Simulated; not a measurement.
# ZnCdSe2: the cost of one run

Computed with an electronic-structure code (DFT PBE, scalar-relativistic, plane waves, PAW, unless a step names another level, unless a step's input says otherwise).

1 further run of the same task is left out (it didn't finish).

## Step 1: Starting point

The structure is trigonal, space group P3m1 (No. 156). The conventional cell has a = 4.205 Å, b = 4.205 Å, c = 6.946 Å, α = 90.00°, β = 90.00°, γ = 120.00°. Around Zn (site symmetry 3m) lie 4 Se at 2.48 to 2.54 Å. Around Cd (site symmetry 3m) lie 4 Se at 2.64 to 2.67 Å. Around Se (site symmetry 3m) lie 3 Zn at 2.54 Å and 1 Cd at 2.67 Å. Se (site symmetry 3m) has 1 Zn at 2.48 Å and 3 Cd at 2.64 Å as nearest neighbours.

As a file:

```xyz
4
Lattice="4.2045 0.0000 0.0000 -2.1023 3.6412 0.0000 0.0000 0.0000 6.9456" Properties=species:S:1:pos:R:3 pbc="T T T"
Zn    0.0000    0.0000    0.0034
Cd    2.1023    1.2137    3.4344
Se    2.1023    1.2137    0.7612
Se    0.0000    0.0000    4.4691
```

At a tolerance of 0.02 Å it has space group P3m1 (No. 156); it has 26.58 Å³/atom, an uncorrected energy of -0.64 eV/atom over the elements.

## Step 2: Bands, states and charges

Input file input.yaml:

```yaml
crystal:
  lattice:
    - [4.2045038579, 0.0, 0.0]
    - [-2.1022519289, 3.6412071512, 0.0]
    - [0.0, 0.0, 6.9455782058]
  atoms:
    - { symbol: Zn, position: [0.0, 0.0, 0.000490004] }
    - { symbol: Cd, position: [0.6666666667, 0.3333333333, 0.4944758814] }
    - { symbol: Se, position: [0.6666666667, 0.3333333333, 0.109595648] }
    - { symbol: Se, position: [0.0, 0.0, 0.6434384566] }
basis:
  ecutwfc: 420
kpoints:
  mp_grid: { grid: [6, 6, 4] }
  band_path:
    path:
      - [[0.0, 0.0, 0.0], [0.5, 0.0, 0.0], [0.33333333, 0.33333333, 0.0], [0.0, 0.0, 0.0], [0.0, 0.0, 0.5], [0.5, 0.0, 0.5], [0.33333333, 0.33333333, 0.5], [0.0, 0.0, 0.5]]
      - [[0.5, 0.0, 0.5], [0.5, 0.0, 0.0]]
      - [[0.33333333, 0.33333333, 0.5], [0.33333333, 0.33333333, 0.0]]
    npoints: 14
hamiltonian:
  xc: pbe
scf:
  occupations: { method: gaussian, width: 0.02 }
  n_extra_bands: 10
output:
  forces: true
  stress: true
  eigenvalues: true
  populations: true
  dos: { projected: true, de: 0.02, nscf_kmesh: { grid: [9, 9, 6] } }
  bader: true
```

Command:

```sh
$ dft run input.yaml --threads 1 --pin off --max-ram 2560MiB --backend cpu --events-out ev --progress --plain --runs-dir out
```

**Question.** How long does this run take on 1 thread of Intel Xeon at 2.70GHz, shared host, and how much memory does it need?

About 72 s, with a peak of 0.6 GiB.
